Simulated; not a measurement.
# GaBN+ (triplet): from Hartree-Fock to the top rungs, cc-pVDZ

How much of the correlation energy of GaBN+ (triplet) does each wave-function method recover here?

Computed with an electronic-structure code, Gaussian basis. Level: cc-pVDZ, core rule «outside noble gas», up to 16 orbitals frozen.

The runs, in order: UHF; CCSD(T) on ROHF; CCSD(T) on UHF; BCCD(T) on ROHF; CISD as a restricted active space (open shells left free, so some higher excitations enter); CCSDT(Q) on ROHF; CCSDT(Q) on UHF.

38 further runs of the same task are left out: 7 for a known fault of the program, 12 that didn't finish, 19 set aside as unsound or not needed. Runs told in other sessions of the task aren't counted.

### 1 The system

The geometry is a PBE0/def2-TZVP stationary point (not a proven minimum) of the parent state, kept for this charge and spin. No spin-orbit coupling is included. The filled d shell of Ga may be among the frozen orbitals whatever the setting's name suggests.

3 atoms, charge 1, spin multiplicity 3.

Atoms are counted from 1 here; the program's logs count them from 0.

Bond lengths: B1–Ga2 1.914 Å, Ga2–N3 1.805 Å. Angles: B1–Ga2–N3 180.0°.

In the tables R marks a restricted open-shell determinant and U an unrestricted one; energies count from the table's Hartree-Fock row.

### 2 UHF

The input, in.yaml:

```yaml
crystal:
  periodic: [false, false, false]
  atoms:
    - {symbol: B, position_ang: [0.000000, 0.000000, 1.877417]}
    - {symbol: Ga, position_ang: [0.000000, 0.000000, -0.036400]}
    - {symbol: N, position_ang: [0.000000, 0.000000, -1.841017]}
basis:
  gaussian: {orbitals: cc-pVDZ}
total_charge: 1
magnetization: {spin_polarized: true, initial_magnetization: 2}
hamiltonian: {xc: hf}
output: {orbitals: {seedname: orbitals}}
```

On the command line:

```sh
$ dft run in.yaml --threads 1 --pin off --events-out ev --progress --plain --max-ram 2393MiB
```

Log, cut to the lines that bear on the results:

```text
Functional definition: HF
  name "HF"
  cite "Fock, Z. Phys. 61, 126 (1930) doi:10.1007/BF01340294"
  parent pbe
[...]
593 factors; integrals over basis functions are off by at most 9.5e-4 eV
[...]
mean field -54473.49891424 eV, -2001.8641616348 hartree, gradient 1.5e-5 eV, S^2 2.929371; 12 other end points of the search recorded, 0 dependent functions left out
reference -54473.49891424 eV, -2001.8641616348 hartree; 22, 20 occupied and 33, 35 virtual orbitals, 593 factors
Total energy: -54473.49891424 eV, -2001.8641616348 hartree
```

Run time: 8.5 s. Hardware: 1 thread of Arm Neoverse V1, shared host.

From the report: ⟨S²⟩ of the determinant 2.929 (pure triplet: 2.00). The determinant of HF (⟨S²⟩ 2.93) is far from a pure spin state, so its energy mixes those of several spin states; that is harmless only where they are near-degenerate.

### 3 CCSD(T) on ROHF

in.yaml: that of step 2 with these lines changed.

```diff
@@ -9,4 +9,3 @@
 total_charge: 1
-magnetization: {spin_polarized: true, initial_magnetization: 2}
-hamiltonian: {xc: hf}
-output: {orbitals: {seedname: orbitals}}
+magnetization: {spin_polarized: false, initial_magnetization: 2}
+correlation: {method: ccsd_t, electrons: outside_noble_gas}
```

Launched as before.

Log, cut to the lines that bear on the results:

```text
Functional definition: HF
  name "HF"
  cite "Fock, Z. Phys. 61, 126 (1930) doi:10.1007/BF01340294"
  parent pbe
[...]
593 factors; integrals over basis functions are off by at most 9.5e-4 eV
[...]
mean field -54472.47896273 eV, -2001.8266791078 hartree, gradient 2.1e-6 eV, S^2 2.000000; 22 other end points of the search recorded, 0 dependent functions left out
[...]
determinant -54472.47896273 eV, -2001.8266791078 hartree, with singles and doubles -54478.81079593 eV, -2002.0593696862 hartree
determinant -54471.31595992 eV, -2001.7839395430 hartree, with singles and doubles -54477.45141625 eV, -2002.0094134042 hartree
determinant -54471.20007024 eV, -2001.7796806759 hartree, with singles and doubles -54478.12100464 eV, -2002.0340203237 hartree
determinant -54471.13475152 eV, -2001.7772802570 hartree, with singles and doubles -54477.06528810 eV, -2001.9952234567 hartree
[...]
determinant -54472.47896273 eV, -2001.8266791078 hartree, with singles and doubles -54478.81658290 eV, -2002.0595823534 hartree
determinant -54470.70621137 eV, -2001.7615316970 hartree, with singles and doubles -54478.64092478 eV, -2002.0531270365 hartree
determinant -54470.40686075 eV, -2001.7505307648 hartree, with singles and doubles -54478.46752287 eV, -2002.0467546341 hartree
[...]
unrestricted determinant -54473.49891424 eV, -2001.8641616348 hartree, S^2 2.9294
16 core orbitals not correlated: weight in the atoms' cores, before any rotation towards them, 0.944 or more for the frozen orbitals, at most 0.052 for the correlated occupied ones
reference -54472.47896273 eV, -2001.8266791078 hartree; 6, 4 occupied and 33, 35 virtual orbitals, 593 factors
second order -4.86414372 eV of doubles, -0.09219670 eV of singles
cycle   1  -6.33761998 eV  change    2.0e-7 eV  update   2.1e-6
perturbative correction -0.19005359 eV, -0.0069843406 hartree
Total energy: -54479.00663629 eV, -2002.0665666867 hartree
```

Run time: 31 s. Hardware: 1 thread of Arm Neoverse V1, shared host.

From the report: correlation -6.5277 eV; T1 0.028; largest double amplitude 0.10.

### 4 CCSD(T) on UHF

in.yaml: that of step 3 with these lines changed.

```diff
@@ -9,3 +9,3 @@
 total_charge: 1
-magnetization: {spin_polarized: false, initial_magnetization: 2}
+magnetization: {spin_polarized: true, initial_magnetization: 2}
 correlation: {method: ccsd_t, electrons: outside_noble_gas}
```

Launched as before.

Log, cut to the lines that bear on the results:

```text
Functional definition: HF
  name "HF"
  cite "Fock, Z. Phys. 61, 126 (1930) doi:10.1007/BF01340294"
  parent pbe
[...]
593 factors; integrals over basis functions are off by at most 9.5e-4 eV
[...]
mean field -54473.49891424 eV, -2001.8641616348 hartree, gradient 1.7e-6 eV, S^2 2.929370; 43 other end points of the search recorded, 0 dependent functions left out
determinant -54473.49891424 eV, -2001.8641616348 hartree, with singles and doubles -54478.97696540 eV, -2002.0654763016 hartree
determinant -54473.34423653 eV, -2001.8584773336 hartree, with singles and doubles -54478.92911575 eV, -2002.0637178592 hartree
determinant -54473.14993991 eV, -2001.8513370646 hartree, with singles and doubles -54478.59526498 eV, -2002.0514490697 hartree
determinant -54473.07249381 eV, -2001.8484909727 hartree, with singles and doubles -54478.40070534 eV, -2002.0442991349 hartree
[...]
determinant -54473.14993991 eV, -2001.8513370646 hartree, with singles and doubles -54478.69300998 eV, -2002.0550411325 hartree
determinant -54473.05585926 eV, -2001.8478796643 hartree, with singles and doubles -54478.68134749 eV, -2002.0546125438 hartree
[...]
16 core orbitals not correlated: weight in the atoms' cores, before any rotation towards them, 0.912 or more for the frozen orbitals, at most 0.085 for the correlated occupied ones
reference -54473.34423653 eV, -2001.8584773336 hartree; 6, 4 occupied and 33, 35 virtual orbitals, 593 factors
second order -4.33449551 eV of doubles, -0.00000000 eV of singles
cycle   1  -5.64319747 eV  change   -1.1e-6 eV  update   5.4e-6
[...]
cycle   4  -5.64320419 eV  change   -1.9e-6 eV  update   2.1e-6
perturbative correction -0.26535423 eV, -0.0097515882 hartree
WARN: the results are in doubt because among natural orbitals the method converges to other amplitudes
Total energy: -54479.25279495 eV, -2002.0756128507 hartree
In doubt: among natural orbitals the method converges to other amplitudes
```

Run time: 49 s. Hardware: 1 thread of Arm Neoverse V1, shared host.

From the report: ⟨S²⟩ of the determinant 3.037 (pure triplet: 2.00); correlation -5.9086 eV; T1 0.040; largest double amplitude 0.23. The determinant of CCSD(T) (⟨S²⟩ 3.04) is far from a pure spin state, so its energy mixes those of several spin states; high orders of coupled cluster remove much of that, low ones don't. Mind the lines of doubt at the end of the log.

### 5 BCCD(T) on ROHF

in.yaml: that of step 4 with these lines changed.

```diff
@@ -9,3 +9,3 @@
 total_charge: 1
-magnetization: {spin_polarized: true, initial_magnetization: 2}
-correlation: {method: ccsd_t, electrons: outside_noble_gas}
+magnetization: {spin_polarized: false, initial_magnetization: 2}
+correlation: {method: bccd_t, electrons: outside_noble_gas}
```

Same command.

Log, cut to the lines that bear on the results:

```text
Functional definition: HF
  name "HF"
  cite "Fock, Z. Phys. 61, 126 (1930) doi:10.1007/BF01340294"
  parent pbe
[...]
593 factors; integrals over basis functions are off by at most 9.5e-4 eV
[...]
mean field -54472.47896273 eV, -2001.8266791078 hartree, gradient 2.1e-6 eV, S^2 2.000000; 22 other end points of the search recorded, 0 dependent functions left out
[...]
determinant -54472.47896273 eV, -2001.8266791078 hartree, with singles and doubles -54478.81079593 eV, -2002.0593696862 hartree
determinant -54471.31595992 eV, -2001.7839395430 hartree, with singles and doubles -54477.45141625 eV, -2002.0094134042 hartree
determinant -54471.20007024 eV, -2001.7796806759 hartree, with singles and doubles -54478.12100464 eV, -2002.0340203237 hartree
determinant -54471.13475152 eV, -2001.7772802570 hartree, with singles and doubles -54477.06528810 eV, -2001.9952234567 hartree
[...]
determinant -54472.47896273 eV, -2001.8266791078 hartree, with singles and doubles -54478.81658290 eV, -2002.0595823534 hartree
determinant -54470.70621137 eV, -2001.7615316970 hartree, with singles and doubles -54478.64092478 eV, -2002.0531270365 hartree
determinant -54470.40686075 eV, -2001.7505307648 hartree, with singles and doubles -54478.46752287 eV, -2002.0467546341 hartree
[...]
unrestricted determinant -54473.49891424 eV, -2001.8641616348 hartree, S^2 2.9294
16 core orbitals not correlated: weight in the atoms' cores, before any rotation towards them, 0.944 or more for the frozen orbitals, at most 0.052 for the correlated occupied ones
reference -54472.47896273 eV, -2001.8266791078 hartree; 6, 4 occupied and 33, 35 virtual orbitals, 593 factors
second order -4.86414372 eV of doubles, -0.09219670 eV of singles
cycle   1  -6.32981308 eV  change    7.8e-3 eV  update   9.9e-3
[...]
cycle  12  -6.32569733 eV  change    1.8e-6 eV  update   3.7e-6
perturbative correction -0.20231999 eV, -0.0074351224 hartree
Total energy: -54479.00698004 eV, -2002.0665793194 hartree
```

It took 31 s on 1 thread of Arm Neoverse V1, shared host.

From the report: correlation -6.5280 eV; largest double amplitude 0.10.

### 6 CISD as a restricted active space (open shells left free, so some higher excitations enter)

in.yaml: that of step 5 with these lines changed.

```diff
@@ -10,2 +10,2 @@
 magnetization: {spin_polarized: false, initial_magnetization: 2}
-correlation: {method: bccd_t, electrons: outside_noble_gas}
+correlation: {active_space: {ras: {orbitals: [4, 2, 33], electrons: 10, max_holes: 2, max_particles: 2}, fixed_orbitals: true}}
```

Launched as before.

Log, cut to the lines that bear on the results:

```text
Functional definition: HF
  name "HF"
  cite "Fock, Z. Phys. 61, 126 (1930) doi:10.1007/BF01340294"
  parent pbe
[...]
593 factors; integrals over basis functions are off by at most 9.5e-4 eV
[...]
mean field -54472.47896273 eV, -2001.8266791078 hartree, gradient 2.1e-6 eV, S^2 2.000000; 19 other end points of the search recorded, 0 dependent functions left out
reference -54472.47896273 eV, -2001.8266791078 hartree; 22, 20 occupied and 33, 35 virtual orbitals, 593 factors
state -54478.15086033 eV, -2002.0351175003 hartree
Total energy: -54478.15086033 eV, -2002.0351175003 hartree
```

It took 9 s on 1 thread of Arm Neoverse V1, shared host.

From the report: 40,242 determinants.

### 7 CCSDT(Q) on ROHF

in.yaml: that of step 6 with these lines changed.

```diff
@@ -10,2 +10,2 @@
 magnetization: {spin_polarized: false, initial_magnetization: 2}
-correlation: {active_space: {ras: {orbitals: [4, 2, 33], electrons: 10, max_holes: 2, max_particles: 2}, fixed_orbitals: true}}
+correlation: {method: ccsdt_q, electrons: outside_noble_gas}
```

Same command.

Log, cut to the lines that bear on the results:

```text
Functional definition: HF
  name "HF"
  cite "Fock, Z. Phys. 61, 126 (1930) doi:10.1007/BF01340294"
  parent pbe
[...]
1039 factors; integrals over basis functions are off by at most 2.3e-7 eV
[...]
mean field -54472.47915246 eV, -2001.8266860803 hartree, gradient 2.2e-6 eV, S^2 2.000000; 22 other end points of the search recorded, 0 dependent functions left out
[...]
determinant -54472.47915246 eV, -2001.8266860803 hartree, with singles and doubles -54478.81099745 eV, -2002.0593770917 hartree
determinant -54471.31617156 eV, -2001.7839473207 hartree, with singles and doubles -54477.45162904 eV, -2002.0094212244 hartree
determinant -54471.20025869 eV, -2001.7796876014 hartree, with singles and doubles -54478.12119534 eV, -2002.0340273321 hartree
determinant -54471.13496855 eV, -2001.7772882327 hartree, with singles and doubles -54477.06551593 eV, -2001.9952318291 hartree
[...]
determinant -54472.47915246 eV, -2001.8266860803 hartree, with singles and doubles -54478.81678475 eV, -2002.0595897713 hartree
determinant -54470.70639295 eV, -2001.7615383702 hartree, with singles and doubles -54478.64114469 eV, -2002.0531351183 hartree
determinant -54470.40704278 eV, -2001.7505374543 hartree, with singles and doubles -54478.46773315 eV, -2002.0467623615 hartree
[...]
unrestricted determinant -54473.49911943 eV, -2001.8641691753 hartree, S^2 2.9294
16 core orbitals not correlated: weight in the atoms' cores, before any rotation towards them, 0.944 or more for the frozen orbitals, at most 0.052 for the correlated occupied ones
reference -54472.47915246 eV, -2001.8266860803 hartree; 6, 4 occupied and 33, 35 virtual orbitals, 1039 factors
second order -4.86415491 eV of doubles, -0.09219712 eV of singles
cycle   1  -5.77708122 eV  change   -8.2e-1 eV  update   1.0e-1
[...]
cycle  37  -6.57803263 eV  change    1.5e-7 eV  update   9.5e-7
perturbative correction -0.01769818 eV, -0.0006503962 hartree
Total energy: -54479.07488327 eV, -2002.0690747167 hartree
```

It took 73 s on 1 thread of Arm Neoverse V1, shared host; peak memory 0.43 GiB.

From the report: correlation -6.5957 eV; T1 0.030; largest double amplitude 0.12.

### 8 CCSDT(Q) on UHF

in.yaml: that of step 7 with these lines changed.

```diff
@@ -9,3 +9,3 @@
 total_charge: 1
-magnetization: {spin_polarized: false, initial_magnetization: 2}
+magnetization: {spin_polarized: true, initial_magnetization: 2}
 correlation: {method: ccsdt_q, electrons: outside_noble_gas}
```

Launched as before.

Log, cut to the lines that bear on the results:

```text
Functional definition: HF
  name "HF"
  cite "Fock, Z. Phys. 61, 126 (1930) doi:10.1007/BF01340294"
  parent pbe
[...]
1039 factors; integrals over basis functions are off by at most 2.3e-7 eV
[...]
mean field -54473.49911943 eV, -2001.8641691753 hartree, gradient 2.4e-6 eV, S^2 2.929375; 44 other end points of the search recorded, 0 dependent functions left out
determinant -54473.49911943 eV, -2001.8641691753 hartree, with singles and doubles -54478.97717887 eV, -2002.0654841466 hartree
determinant -54473.34445221 eV, -2001.8584852596 hartree, with singles and doubles -54478.92933285 eV, -2002.0637258377 hartree
determinant -54473.15015432 eV, -2001.8513449439 hartree, with singles and doubles -54478.59548346 eV, -2002.0514570987 hartree
determinant -54473.07271303 eV, -2001.8484990289 hartree, with singles and doubles -54478.40093426 eV, -2002.0443075475 hartree
[...]
determinant -54473.34445221 eV, -2001.8584852596 hartree, with singles and doubles -54478.98765027 eV, -2002.0658689633 hartree
determinant -54473.15015432 eV, -2001.8513449439 hartree, with singles and doubles -54478.69322776 eV, -2002.0550491355 hartree
determinant -54473.05608442 eV, -2001.8478879390 hartree, with singles and doubles -54478.68157737 eV, -2002.0546209916 hartree
16 core orbitals not correlated: weight in the atoms' cores, before any rotation towards them, 0.912 or more for the frozen orbitals, at most 0.085 for the correlated occupied ones
reference -54473.34445221 eV, -2001.8584852596 hartree; 6, 4 occupied and 33, 35 virtual orbitals, 1039 factors
second order -4.33449972 eV of doubles, -0.00000000 eV of singles
cycle   1  -5.03744046 eV  change   -7.0e-1 eV  update   9.6e-2
[...]
cycle  78  -6.10601864 eV  change    3.5e-7 eV  update   9.5e-7
perturbative correction -0.07975925 eV, -0.0029310983 hartree
Total energy: -54479.53023009 eV, -2002.0858084040 hartree
```

It took 2 min on 1 thread of Arm Neoverse V1, shared host; peak memory 0.37 GiB.

From the report: ⟨S²⟩ of the determinant 3.037 (pure triplet: 2.00); correlation -6.1858 eV; T1 0.070; largest double amplitude 0.37. The determinant of CCSDT(Q) (⟨S²⟩ 3.04) is far from a pure spin state, so its energy mixes those of several spin states; high orders of coupled cluster remove much of that, low ones don't.

### 9 The ladder

No level here is safe as a reference; RCCSDT(Q) serves as a yardstick only. Rows without a time are mean-field rows or come out of runs for another level: lower rungs of the coupled-cluster runs, or the Hartree-Fock search.

Differences are taken before rounding.

```
   method  energy from the lowest ROHF (kcal/mol)  from RCCSDT(Q) (kcal/mol)   time
      ROHF                                   0.00                    +152.11       
     RMP2                                -114.30                     +37.81       
     UMP2                                -119.91                     +32.20       
    RCCSD                                -146.15                      +5.96       
    UCCSD                                -150.09                      +2.02       
 RCCSD(T)                                -150.53                      +1.57   31 s
 UCCSD(T)                                -156.21                      -4.10   49 s
  BCCD(T)                                -150.54                      +1.57   31 s
   RCCSDT                                -151.70                      +0.41       
   UCCSDT                                -160.77                      -8.66       
RCCSDT(Q)                                -152.11                          0   73 s
UCCSDT(Q)                                -162.61                     -10.50  2 min
```

Among the levels timed on like hardware and quicker than the yardstick, those that no quicker one beats, quickest first: RCCSD(T) (31 s, +1.57 kcal/mol); BCCD(T) (31 s, +1.57 kcal/mol).

Not comparable, so not listed: CISD as a restricted active space (open shells left free, so some higher excitations enter) (they don't share determinant, frozen orbitals or solution with the rows shown, or repeat one).

Left out of the table: UHF (another determinant or state than the rows shown).

The program flags UCCSD(T) as in doubt (see the logs), so read those rows with care; the flags are other amplitudes.

### 10 What came out

| quantity | value |
| --- | --- |
| RCCSDT(Q) from the ROHF energy | -6.5959 eV |
| RMP2 from RCCSDT(Q) | +37.81 kcal/mol |
| UMP2 from RCCSDT(Q) | +32.20 kcal/mol |
| RCCSD from RCCSDT(Q) | +5.96 kcal/mol |
| RCCSD(T) from RCCSDT(Q) | +1.57 kcal/mol |
| UCCSD(T) from RCCSDT(Q) | -4.10 kcal/mol |
| UCCSDT(Q) from RCCSDT(Q) | -10.50 kcal/mol |
| T1 diagnostic | 0.028 |

What this shows: RCCSD(T) misses by +1.57 kcal/mol, 1.0 % of the correlation energy. Coupled cluster took another determinant than the lowest Hartree-Fock one. Warnings: spin contamination; coupled cluster took another determinant than the lowest.

The restricted and unrestricted ladders end 0.46 eV apart at CCSDT(Q), which points to two states or an unsound top rung; rows of one don't measure the error of the other.
